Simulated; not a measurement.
# Cu2Sb: what a guessed cell relaxes into

Aim: relax a trial structure of Cu2Sb and see where it ends.

Program: an electronic-structure code. Level of theory: DFT PBE, scalar-relativistic, plane waves, PAW. These are calculated values, not measurements.

### Step 1. The starting structure

Symmetry: Fm-3m, No. 225, cubic system. The conventional cell has a = 5.648 Å, b = 5.648 Å, c = 5.648 Å, α = 90.00°, β = 90.00°, γ = 90.00°. Cu (site symmetry -43m) is surrounded by 4 Sb at 2.45 Å. Sb (site symmetry m-3m) is surrounded by 8 Cu at 2.45 Å.

Structure file:

```xyz
3
Lattice="0.0000 2.8241 2.8241 2.8241 0.0000 2.8241 2.8241 2.8241 0.0000" Properties=species:S:1:pos:R:3 pbc="T T T"
Cu    1.4120    1.4120    1.4120
Cu    4.2361    4.2361    4.2361
Sb    0.0000    0.0000    0.0000
```

A structure generator made this guess: species swapped into a database cell of TiH2 (Fm-3m, No. 225), with Sb on the Ti sites and Cu on the H sites. Its size is a rough estimate.

### Step 2. The guess as it stands, on a coarse mesh

File input.yaml:

```yaml
crystal:
  lattice:
    - [0.0, 2.82409318, 2.82409318]
    - [2.82409318, 0.0, 2.82409318]
    - [2.82409318, 2.82409318, 0.0]
  atoms:
    - { symbol: Cu, position: [0.25, 0.25, 0.25] }
    - { symbol: Cu, position: [0.75, 0.75, 0.75] }
    - { symbol: Sb, position: [0.0, 0.0, 0.0] }
basis:
  ecutwfc: 420
kpoints:
  mp_grid: { grid: [6, 6, 6] }
hamiltonian:
  xc: pbe
scf:
  occupations: { method: gaussian, width: 0.1 }
  lower_state_search: "off"
output:
  forces: true
  stress: true
  eigenvalues: true
```

Command:

```bash
dft run input.yaml --threads 1 --pin off --max-ram 2560MiB --backend cpu --events-out ev --progress --plain --runs-dir out
```

Output, cut to the lines that bear on the results:

```text
[...]
SCF converged after 7 iterations
Free energy (F): -19733.522491 eV
[...]
E sigma→0 (E₀):  -19733.519180 eV
Entropy (-TS):   -0.006622 eV (-2.207 meV/atom)
Fermi energy:    16.179190 eV
[...]
--- Forces (eV/Å), atoms counted from 1 ---
  atom   1  Cu     0.00000000    -0.00000000    -0.00000000
  atom   2  Cu     0.00000000    -0.00000000     0.00000000
  atom   3  Sb     0.00000000    -0.00000000     0.00000000
[...]
--- Stress (GPa, compression-positive) ---
       30.875719       0.000000       0.000000
       -0.000000      30.875719      -0.000000
        0.000000       0.000000      30.875719
  P = ⅓ Tr σ = 30.8757 GPa (308.757 kbar)
--- Band table (eV; the first three rows and the last of 16) ---
[...]
```

It took 1.3 s on 1 thread of Arm Neoverse V2, shared host; peak memory 0.31 GiB.

The probe gives pressure 30.9 GPa, largest force 0.00 eV/Å, gap on this mesh none (metal). A guess like this is first relaxed loosely on the coarse mesh.

### Step 3. A loose first relaxation

input.yaml, as its differences from that of step 2:

```diff
@@ -22 +22,6 @@
   eigenvalues: true
+relax:
+  adjacent_minimum: "off"
+  f_tol: 0.04
+  max_steps: 70
+  cell: { stress_tol: 0.4 }
```

Command:

```bash
dft run input.yaml --threads 1 --pin off --max-ram 2560MiB --backend cpu --events-out ev --progress --plain --runs-dir out
```

Output:

```text
Warning: RAYON_NUM_THREADS=1 ignored (pool sized by the plan → 1); use --threads N
Engine: dft, aarch64-unknown-linux-gnu
Pseudopotentials: kind: paw
Pseudopotential: Cu, paw, valence charge 19, recommended cutoff 420 eV (normal), Cu.paw
Pseudopotential: Sb, paw, valence charge 15, recommended cutoff 420 eV (normal), Sb.paw
Functional definition: PBE
  parameter kappa = 0.804
  parameter beta = 0.06672455060314922
  exchange = pbe_x(kappa = kappa, mu = beta*pi^2/3)
  correlation = pbe_c(beta = beta)
Crystal: 3 atoms, lattice volume = 45.047 Å³
Basis set: ecut = 420 eV, 893 PW (Γ), exchange–correlation on 54×54×54 points (8 copies of the dense FFT grid, shifted against one another)
Bands: 32, of which v1, the nominal top of the filled ones, is band 27 counted from 1 (26 counted from 0)
Symmetry: 48 space group operations
Space group: Fm-3m (ITA 225), of the structure as read, at distance tolerance 3.6e-5 Å
k-points: 16 of 216
Non-local potential: Cu, projectors of the file, l = 0: 3, l = 1: 2, l = 2: 3, l = 3: 1
Non-local potential: Sb, projectors of the file, l = 0: 2, l = 1: 2, l = 2: 2, l = 3: 2
PAW form: soft (Blöchl's): semilocal exchange-correlation on the pseudo side does not see the compensation charge
PAW one-centre angular grid: Cu, 590 points (default); XC on 64 Gauss nodes
PAW one-centre angular grid: Sb, 590 points (default); XC on 64 Gauss nodes
Initial density: superposition of atomic densities (neutral atoms: chi_scale 0, normalization atom), corrected by the library's trained network
Initial wavefunctions: pseudopotential atomic-orbital guess
Functional: x = pbe(κ = 0.804, μ = 0.2195149727645171), c = pbe(β = 0.06672455060314922)
SCF iter   1: F=—  HF=-19733.522390 eV  |F-HF|=—  |Δ(HF+E_count)|=         —  Δρ=2.22e-3  dr2=1.40e-3  ethr=1.77e-3  ⟨swp⟩=5.4  Hψ=1973  notcnv=0
preconditioner: auto → LDOS  [insulator: Δε(μ)=0.450 eV  Ē_g=16.911 eV  σ=0.100 eV  W_gap=0.55  n_scr=14 (ndim 8)  ℏωp=33.7 eV  f_vac=0.045  D(μ)=1.32/eV (n_scr^D=14)  ε∞_Penn≈5.0  β→1.0]
SCF iter   2: F=—  HF=-19733.522869 eV  |F-HF|=—  |Δ(HF+E_count)|=   4.78e-4  Δρ=2.32e-3  dr2=1.26e-3  ethr=2.65e-6  ⟨swp⟩=2.3  Hψ=1092  notcnv=0
SCF iter   3: F=—  HF=-19733.522774 eV  |F-HF|=—  |Δ(HF+E_count)|=   9.47e-5  Δρ=2.03e-3  dr2=1.01e-3  ethr=2.38e-6  ⟨swp⟩=2.0  Hψ=912  notcnv=0
SCF iter   4: F=—  HF=-19733.522550 eV  |F-HF|=—  |Δ(HF+E_count)|=   2.24e-4  Δρ=9.23e-4  dr2=2.10e-4  ethr=1.90e-6  ⟨swp⟩=2.3  Hψ=607  notcnv=0
SCF iter   5: F=—  HF=-19733.522488 eV  |F-HF|=—  |Δ(HF+E_count)|=   6.12e-5  Δρ=1.97e-4  dr2=9.93e-6  ethr=3.96e-7  ⟨swp⟩=2.0  Hψ=651  notcnv=0
SCF iter   6: F=—  HF=-19733.522491 eV  |F-HF|=—  |Δ(HF+E_count)|=   3.05e-6  Δρ=2.14e-5  dr2=1.50e-7  ethr=1.87e-8  ⟨swp⟩=2.0  Hψ=665  notcnv=0
SCF iter   7: F=-19733.522491 eV  HF=-19733.522491 eV  |F-HF|=8.73e-11  |Δ(HF+E_count)|=   2.92e-8  Δρ=2.54e-6  dr2=1.19e-9  ethr=1.89e-10  ⟨swp⟩=7.7  Hψ=2176  notcnv=0
SCF 1 converged in 7 iterations: F = -19733.522491 eV  dr2 = 1.19e-9
relax step   1: F+E_penalty+E_count = -19733.52249132 eV  Δ(F+E_penalty+E_count) = +0.000e0 eV  max|allowed force component| = 4.626e-18 eV/Å  Δτ_max = 0.0000 Å  P = +30.876 GPa  Ω = 45.047 Å³  (7 SCF iters, dr2 threshold 1.00e-7 eV, accepted)
Crystal: 3 atoms, lattice volume = 51.962 Å³
Basis set: ecut = 420 eV, 965 PW (Γ), exchange–correlation on 54×54×54 points (8 copies of the dense FFT grid, shifted against one another)
Initial density: handed on by an earlier stage of this run
Initial wavefunctions: those handed on with the density
iter 1 solved again at ethr=1.04e-3 eV; its pass at ethr=3.10e-3 eV (dr2=5.51e-1 eV) is discarded
SCF iter   1: F=—  HF=-19734.398434 eV  |F-HF|=—  |Δ(HF+E_count)|=         —  Δρ=3.81e-2  dr2=5.48e-1  ethr=1.04e-3  ⟨swp⟩=1.0  Hψ=2780  notcnv=0
preconditioner: auto → LDOS  [insulator: Δε(μ)=0.456 eV  Ē_g=16.126 eV  σ=0.100 eV  W_gap=0.74  n_scr=14 (ndim 8)  ℏωp=31.3 eV  f_vac=0.064  D(μ)=2.12/eV (n_scr^D=14)  ε∞_Penn≈4.8  β→1.0]
SCF iter   2: F=—  HF=-19734.408153 eV  |F-HF|=—  |Δ(HF+E_count)|=   9.72e-3  Δρ=4.21e-2  dr2=4.62e-1  ethr=1.03e-3  ⟨swp⟩=3.1  Hψ=1033  notcnv=0
SCF iter   3: F=—  HF=-19734.292247 eV  |F-HF|=—  |Δ(HF+E_count)|=   1.16e-1  Δρ=5.58e-3  dr2=1.38e-2  ethr=8.71e-4  ⟨swp⟩=2.0  Hψ=887  notcnv=0  defer=18
SCF iter   4: F=—  HF=-19734.289488 eV  |F-HF|=—  |Δ(HF+E_count)|=   2.76e-3  Δρ=1.51e-3  dr2=1.01e-3  ethr=2.61e-5  ⟨swp⟩=2.0  Hψ=711  notcnv=0  defer=18
SCF iter   5: F=—  HF=-19734.289510 eV  |F-HF|=—  |Δ(HF+E_count)|=   2.21e-5  Δρ=4.88e-4  dr2=8.24e-5  ethr=1.91e-6  ⟨swp⟩=2.6  Hψ=794  notcnv=0  defer=18
SCF iter   6: F=—  HF=-19734.289487 eV  |F-HF|=—  |Δ(HF+E_count)|=   2.32e-5  Δρ=1.12e-4  dr2=3.40e-6  ethr=1.55e-7  ⟨swp⟩=2.6  Hψ=772  notcnv=0  defer=18
SCF iter   7: F=-19734.289488 eV  HF=-19734.289488 eV  |F-HF|=1.15e-7  |Δ(HF+E_count)|=   8.06e-7  Δρ=1.83e-5  dr2=1.10e-7  ethr=5.66e-10  ⟨swp⟩=7.6  Hψ=2585  notcnv=0
SCF 2 converged in 7 iterations: F = -19734.289488 eV  dr2 = 1.10e-7
relax step   2: F+E_penalty+E_count = -19734.28948771 eV  Δ(F+E_penalty+E_count) = -7.670e-1 eV  max|allowed force component| = 1.677e-17 eV/Å  Δτ_max = 0.0000 Å  P = +7.740 GPa  Ω = 51.962 Å³  energy of the carried Pulay correction = -4.391e-3 eV  (7 SCF iters, dr2 threshold 3.00e-7 eV, accepted)
Crystal: 3 atoms, lattice volume = 54.769 Å³
Basis set: ecut = 420 eV, 1067 PW (Γ), exchange–correlation on 54×54×54 points (8 copies of the dense FFT grid, shifted against one another)
iter 1 solved again at ethr=1.33e-4 eV; its pass at ethr=3.10e-3 eV (dr2=7.07e-2 eV) is discarded
SCF iter   1: F=—  HF=-19734.385520 eV  |F-HF|=—  |Δ(HF+E_count)|=         —  Δρ=1.35e-2  dr2=7.18e-2  ethr=1.33e-4  ⟨swp⟩=1.0  Hψ=2407  notcnv=0
preconditioner: auto → LDOS  [insulator: Δε(μ)=0.314 eV  Ē_g=15.663 eV  σ=0.100 eV  W_gap=0.71  n_scr=14 (ndim 8)  ℏωp=30.5 eV  f_vac=0.069  D(μ)=1.98/eV (n_scr^D=14)  ε∞_Penn≈4.8  β→1.0]
SCF iter   2: F=—  HF=-19734.384848 eV  |F-HF|=—  |Δ(HF+E_count)|=   6.72e-4  Δρ=1.34e-2  dr2=4.91e-2  ethr=1.33e-4  ⟨swp⟩=2.1  Hψ=975  notcnv=0
SCF iter   3: F=—  HF=-19734.371902 eV  |F-HF|=—  |Δ(HF+E_count)|=   1.29e-2  Δρ=1.44e-3  dr2=1.65e-3  ethr=9.26e-5  ⟨swp⟩=2.0  Hψ=850  notcnv=0  defer=3
SCF iter   4: F=—  HF=-19734.371718 eV  |F-HF|=—  |Δ(HF+E_count)|=   1.84e-4  Δρ=4.69e-4  dr2=1.32e-4  ethr=3.11e-6  ⟨swp⟩=2.0  Hψ=713  notcnv=0  defer=3
SCF iter   5: F=—  HF=-19734.371729 eV  |F-HF|=—  |Δ(HF+E_count)|=   1.05e-5  Δρ=7.14e-5  dr2=3.17e-6  ethr=2.49e-7  ⟨swp⟩=2.1  Hψ=711  notcnv=0  defer=3
SCF iter   6: F=-19734.371728 eV  HF=-19734.371728 eV  |F-HF|=9.86e-8  |Δ(HF+E_count)|=   9.14e-7  Δρ=3.11e-5  dr2=2.54e-7  ethr=5.66e-10  ⟨swp⟩=8.6  Hψ=2571  notcnv=0
SCF 3 converged in 6 iterations: F = -19734.371728 eV  dr2 = 2.54e-7
relax step   3: F+E_penalty+E_count = -19734.37172816 eV  Δ(F+E_penalty+E_count) = -8.224e-2 eV  max|allowed force component| = 1.581e-17 eV/Å  Δτ_max = 0.0000 Å  P = +2.059 GPa  Ω = 54.769 Å³  energy of the carried Pulay correction = -6.001e-3 eV  (6 SCF iters, dr2 threshold 3.00e-7 eV, accepted)
Crystal: 3 atoms, lattice volume = 56.102 Å³
iter 1 solved again at ethr=2.68e-5 eV; its pass at ethr=3.10e-3 eV (dr2=1.42e-2 eV) is discarded
SCF iter   1: F=—  HF=-19734.381231 eV  |F-HF|=—  |Δ(HF+E_count)|=         —  Δρ=6.01e-3  dr2=1.45e-2  ethr=2.68e-5  ⟨swp⟩=1.0  Hψ=2366  notcnv=0
preconditioner: auto → LDOS  [insulator: Δε(μ)=0.252 eV  Ē_g=15.479 eV  σ=0.100 eV  W_gap=0.70  n_scr=14 (ndim 8)  ℏωp=30.2 eV  f_vac=0.072  D(μ)=1.93/eV (n_scr^D=14)  ε∞_Penn≈4.8  β→1.0]
SCF iter   2: F=—  HF=-19734.380848 eV  |F-HF|=—  |Δ(HF+E_count)|=   3.84e-4  Δρ=5.57e-3  dr2=8.62e-3  ethr=2.68e-5  ⟨swp⟩=2.0  Hψ=898  notcnv=0
SCF iter   3: F=—  HF=-19734.378562 eV  |F-HF|=—  |Δ(HF+E_count)|=   2.29e-3  Δρ=7.86e-4  dr2=4.88e-4  ethr=1.63e-5  ⟨swp⟩=2.0  Hψ=695  notcnv=0
SCF iter   4: F=—  HF=-19734.378510 eV  |F-HF|=—  |Δ(HF+E_count)|=   5.20e-5  Δρ=2.55e-4  dr2=4.09e-5  ethr=9.21e-7  ⟨swp⟩=2.0  Hψ=696  notcnv=0
SCF iter   5: F=—  HF=-19734.378502 eV  |F-HF|=—  |Δ(HF+E_count)|=   8.64e-6  Δρ=4.78e-5  dr2=1.65e-6  ethr=7.73e-8  ⟨swp⟩=2.1  Hψ=709  notcnv=0
SCF iter   6: F=-19734.378501 eV  HF=-19734.378501 eV  |F-HF|=3.21e-8  |Δ(HF+E_count)|=   7.31e-7  Δρ=1.16e-5  dr2=3.51e-8  ethr=5.66e-10  ⟨swp⟩=7.1  Hψ=2394  notcnv=0
SCF 4 converged in 6 iterations: F = -19734.378501 eV  dr2 = 3.51e-8
relax step   4: F+E_penalty+E_count = -19734.37850110 eV  Δ(F+E_penalty+E_count) = -6.773e-3 eV  max|allowed force component| = 2.005e-17 eV/Å  Δτ_max = 0.0000 Å  P = -0.216 GPa  Ω = 56.102 Å³  energy of the carried Pulay correction = -6.735e-3 eV  (6 SCF iters, dr2 threshold 3.00e-7 eV, accepted)
Basis set: ecut = 420 eV, 1067 PW (Γ), exchange–correlation on 60×60×60 points (8 copies of the dense FFT grid, shifted against one another)
Initial wavefunctions: pseudopotential atomic-orbital guess (no wavefunctions were taken with the density)
iter 1 solved again at ethr=3.78e-7 eV; its pass at ethr=3.10e-3 eV (dr2=2.01e-4 eV) is discarded
SCF iter   1: F=—  HF=-19734.359472 eV  |F-HF|=—  |Δ(HF+E_count)|=         —  Δρ=2.82e-3  dr2=1.56e-4  ethr=3.78e-7  ⟨swp⟩=3.0  Hψ=3171  notcnv=0
preconditioner: auto → LDOS  [insulator: Δε(μ)=0.255 eV  Ē_g=15.456 eV  σ=0.100 eV  W_gap=0.70  n_scr=14 (ndim 8)  ℏωp=30.2 eV  f_vac=0.069  D(μ)=1.93/eV (n_scr^D=14)  ε∞_Penn≈4.8  β→1.0]
SCF iter   2: F=—  HF=-19734.391637 eV  |F-HF|=—  |Δ(HF+E_count)|=   3.22e-2  Δρ=3.24e-3  dr2=3.57e-3  ethr=2.94e-7  ⟨swp⟩=3.0  Hψ=1070  notcnv=0  recentre
SCF iter   3: F=—  HF=-19734.386114 eV  |F-HF|=—  |Δ(HF+E_count)|=   5.52e-3  Δρ=1.10e-3  dr2=5.72e-5  ethr=2.94e-7  ⟨swp⟩=2.2  Hψ=937  notcnv=0
SCF iter   4: F=—  HF=-19734.390826 eV  |F-HF|=—  |Δ(HF+E_count)|=   4.71e-3  Δρ=3.87e-4  dr2=5.73e-5  ethr=1.08e-7  ⟨swp⟩=2.0  Hψ=906  notcnv=0
SCF iter   5: F=—  HF=-19734.390795 eV  |F-HF|=—  |Δ(HF+E_count)|=   3.15e-5  Δρ=1.05e-4  dr2=4.91e-6  ethr=1.08e-7  ⟨swp⟩=2.0  Hψ=645  notcnv=0
SCF iter   6: F=—  HF=-19734.390810 eV  |F-HF|=—  |Δ(HF+E_count)|=   1.50e-5  Δρ=9.92e-6  dr2=2.99e-8  ethr=9.26e-9  ⟨swp⟩=2.0  Hψ=696  notcnv=0
SCF iter   7: F=—  HF=-19734.390810 eV  |F-HF|=—  |Δ(HF+E_count)|=   1.09e-8  Δρ=3.37e-6  dr2=3.93e-9  ethr=5.64e-11  ⟨swp⟩=2.0  Hψ=796  notcnv=0
SCF iter   8: F=-19734.390810 eV  HF=-19734.390810 eV  |F-HF|=1.16e-10  |Δ(HF+E_count)|=   2.13e-8  Δρ=3.56e-7  dr2=7.52e-11  ethr=3.62e-12  ⟨swp⟩=4.5  Hψ=1651  notcnv=0
SCF 5 converged in 8 iterations: F = -19734.390810 eV  dr2 = 7.52e-11
relax step   5: F+E_penalty+E_count = -19734.39080983 eV  Δ(F+E_penalty+E_count) = -1.231e-2 eV  max|allowed force component| = 2.795e-17 eV/Å  Δτ_max = 0.0000 Å  P = +0.249 GPa  Ω = 56.102 Å³  stress off target by 2.49e-1 GPa  SCF on the basis re-selected at this cell (its energy is not comparable with the rows above)  (8 SCF iters)
basis re-selected at this cell: Δ(F+E_penalty+E_count) = -1.231e-2 eV, ΔP = +0.465 GPa vs the last step (what re-selecting the basis moved, of the pressure what is left beyond the Pulay correction that the steps carried, after the strain that the cell walked since its last selection, with what the two solves' SCF thresholds leave and, on support functions, any second-order correction that the steps lacked; it is no measure of the basis error at this ecutwfc). The dense FFT grid was sized anew with the basis: this SCF ran on 30×30×30 points, the steps before it on 27×27×27, so part of this shift can come from that change (see relax.cell in the input reference). This SCF's stress stands 2.49e-1 GPa from its target on what of the cell is left free (relax.cell.stress_tol is 4.00e-1 GPa) and its largest allowed force component is 2.79e-17 eV/Å (relax.f_tol is 4.00e-2 eV/Å): within both
SCF converged after 8 iterations
Free energy (F): -19734.390810 eV
Harris-Foulkes:  -19734.390810 eV  (|F-HF|=1.16e-10)
Internal energy: -19734.381150 eV  (E = F + TS)
E sigma→0 (E₀):  -19734.385980 eV
Entropy (-TS):   -0.009660 eV (-3.220 meV/atom)
Fermi energy:    11.954519 eV
--- Per-component energies (eV) ---
  E_band       = -1031.922680
  E_kinetic    = 807.304993
  E_local      = -11367.170266  (includes V_loc(G=0)·N_el)
  E_nonlocal   = 1154.530111
  E_hartree    = 5059.260754
  E_xc         = -315.609066
  E_vxc        = -324.900429  (∫ρ·V_xc dr)
  E_paw        = -7913.164641  (= ΣΔE_a)
  E_vpaw       = -1420.209088  (= ΣTr[D̂ρ^β])
  E_aug_tail   = 0.000573  (compensation charges beyond the density's cutoff)
  E_ewald      = -7159.533607
  E_smearing   = -0.009660  (= −TS)
  E_closure    = 0.000000  (closes the sum)
  Σ components = -19734.390810   (vs F -19734.390810, Δ=0.00e0)
--- Forces (eV/Å), atoms counted from 1 ---
  atom   1  Cu    -0.00000000    -0.00000000     0.00000000
  atom   2  Cu     0.00000000     0.00000000    -0.00000000
  atom   3  Sb     0.00000000    -0.00000000     0.00000000
  max |Σ_I F_I| component: 4.63e-18 eV/Å
--- Stress (GPa, compression-positive) ---
        0.249458       0.000000       0.000000
        0.000000       0.249458       0.000000
        0.000000       0.000000       0.249458
  P = ⅓ Tr σ = 0.2495 GPa (2.495 kbar)
--- Band table (eV; the first three rows and the last of 16) ---
  k-point 0: bands = ["-100.5099", "-100.5091", "-57.8986", "-57.8986", "-57.8986", "-57.8930", "-57.8930", "-57.8930", "-16.7898", "-16.7898", "-16.7898", "-16.7572", "-16.7572", "0.5928", "7.9622", "7.9622", "7.9622", "8.6939", "8.6939", "9.5945", "9.5945", "9.5945", "9.9051", "9.9051", "13.9981", "13.9981", "13.9981", "14.3974", "15.3616", "15.3616", "15.3616", "17.1966"]
  k-point 1: bands = ["-100.5099", "-100.5092", "-57.8982", "-57.8982", "-57.8982", "-57.8934", "-57.8934", "-57.8934", "-16.7897", "-16.7890", "-16.7890", "-16.7570", "-16.7570", "0.8534", "7.7080", "8.0214", "8.0214", "8.7546", "8.7546", "9.5118", "9.5443", "9.5443", "9.7914", "9.7914", "11.6371", "13.4012", "13.4012", "14.3258", "16.1341", "16.1341", "16.8455", "18.7174"]
  k-point 2: bands = ["-100.5098", "-100.5093", "-57.8972", "-57.8972", "-57.8972", "-57.8945", "-57.8944", "-57.8944", "-16.7897", "-16.7876", "-16.7876", "-16.7565", "-16.7565", "1.5134", "6.8609", "8.1555", "8.1555", "8.9352", "8.9352", "9.3326", "9.4031", "9.4031", "9.5246", "9.5246", "9.9184", "12.8483", "12.8483", "13.8505", "16.4694", "16.4694", "18.3863", "19.3842"]
  k-point 15: bands = ["-100.5096", "-100.5095", "-57.8995", "-57.8992", "-57.8974", "-57.8942", "-57.8925", "-57.8922", "-16.7912", "-16.7861", "-16.7836", "-16.7581", "-16.7545", "2.5214", "6.4430", "7.6164", "8.5818", "8.9024", "8.9876", "9.0417", "9.3172", "9.4084", "9.4169", "9.5378", "9.7963", "10.2198", "10.2508", "15.0450", "15.9806", "18.7539", "19.2801", "22.9824"]
--- Relaxed structure (4 steps of the walk, 4 accepted, 1 SCFs on fresh bases) ---
  F+E_penalty+E_count = -19734.39080983 eV   max|allowed force component| = 2.795e-17 eV/Å   (the final SCF, on the basis selected at the relaxed cell)
  cell:  # Å, volume = 56.1020 Å³
    - [9.171669617732262e-34, 3.0384318772045136, 3.0384318772045136]
    - [3.0384318772045136, -1.5286115683888765e-34, 3.0384318772045136]
    - [3.0384318772045136, 3.0384318772045136, 3.566760423026913e-34]
  atoms:
    - { symbol: Cu, position: [0.25, 0.25, 0.25] }
    - { symbol: Cu, position: [0.7500000000000001, 0.7500000000000001, 0.7500000000000001] }
    - { symbol: Sb, position: [3.078309822889038e-35, -7.577378025573015e-36, 1.4207583797949418e-36] }
```

It took 7.8 s on 1 thread of Arm Neoverse V2, shared host; peak memory 0.34 GiB.

The steps of the relaxation:

```
step  energy from step 1 (eV/cell)  largest force component (eV/Å)  pressure (GPa)  volume (Å³)
   1                        0.0000                          0.0000           30.88        45.05
   2                       -0.7670                          0.0000            7.74        51.96
   3                       -0.8492                          0.0000            2.06        54.77
   4                       -0.8560                          0.0000           -0.22        56.10
   5                       -0.8683                          0.0000            0.25        56.10
```

Step 1 is the start. Step 5 repeats the geometry before it on a plane-wave basis chosen anew for that cell, so its energy need not be comparable with the rows above.

Lengths and angles in the start's conventional setting:

|  | before | after | change |
| --- | --- | --- | --- |
| a (Å) | 5.648 | 6.077 | +7.6 % |
| b (Å) | 5.648 | 6.077 | +7.6 % |
| c (Å) | 5.648 | 6.077 | +7.6 % |
| volume (Å³/atom) | 15.02 | 18.70 | +24.5 % |
| shortest distance (Å) | 2.446 | 2.631 | +7.6 % |
| space group (0.01 Å) | Fm-3m | Fm-3m | same |

Forces and stress were held to the start's 48 operations: a distortion of lower symmetry was not tested.

[end of part 1 of 2]
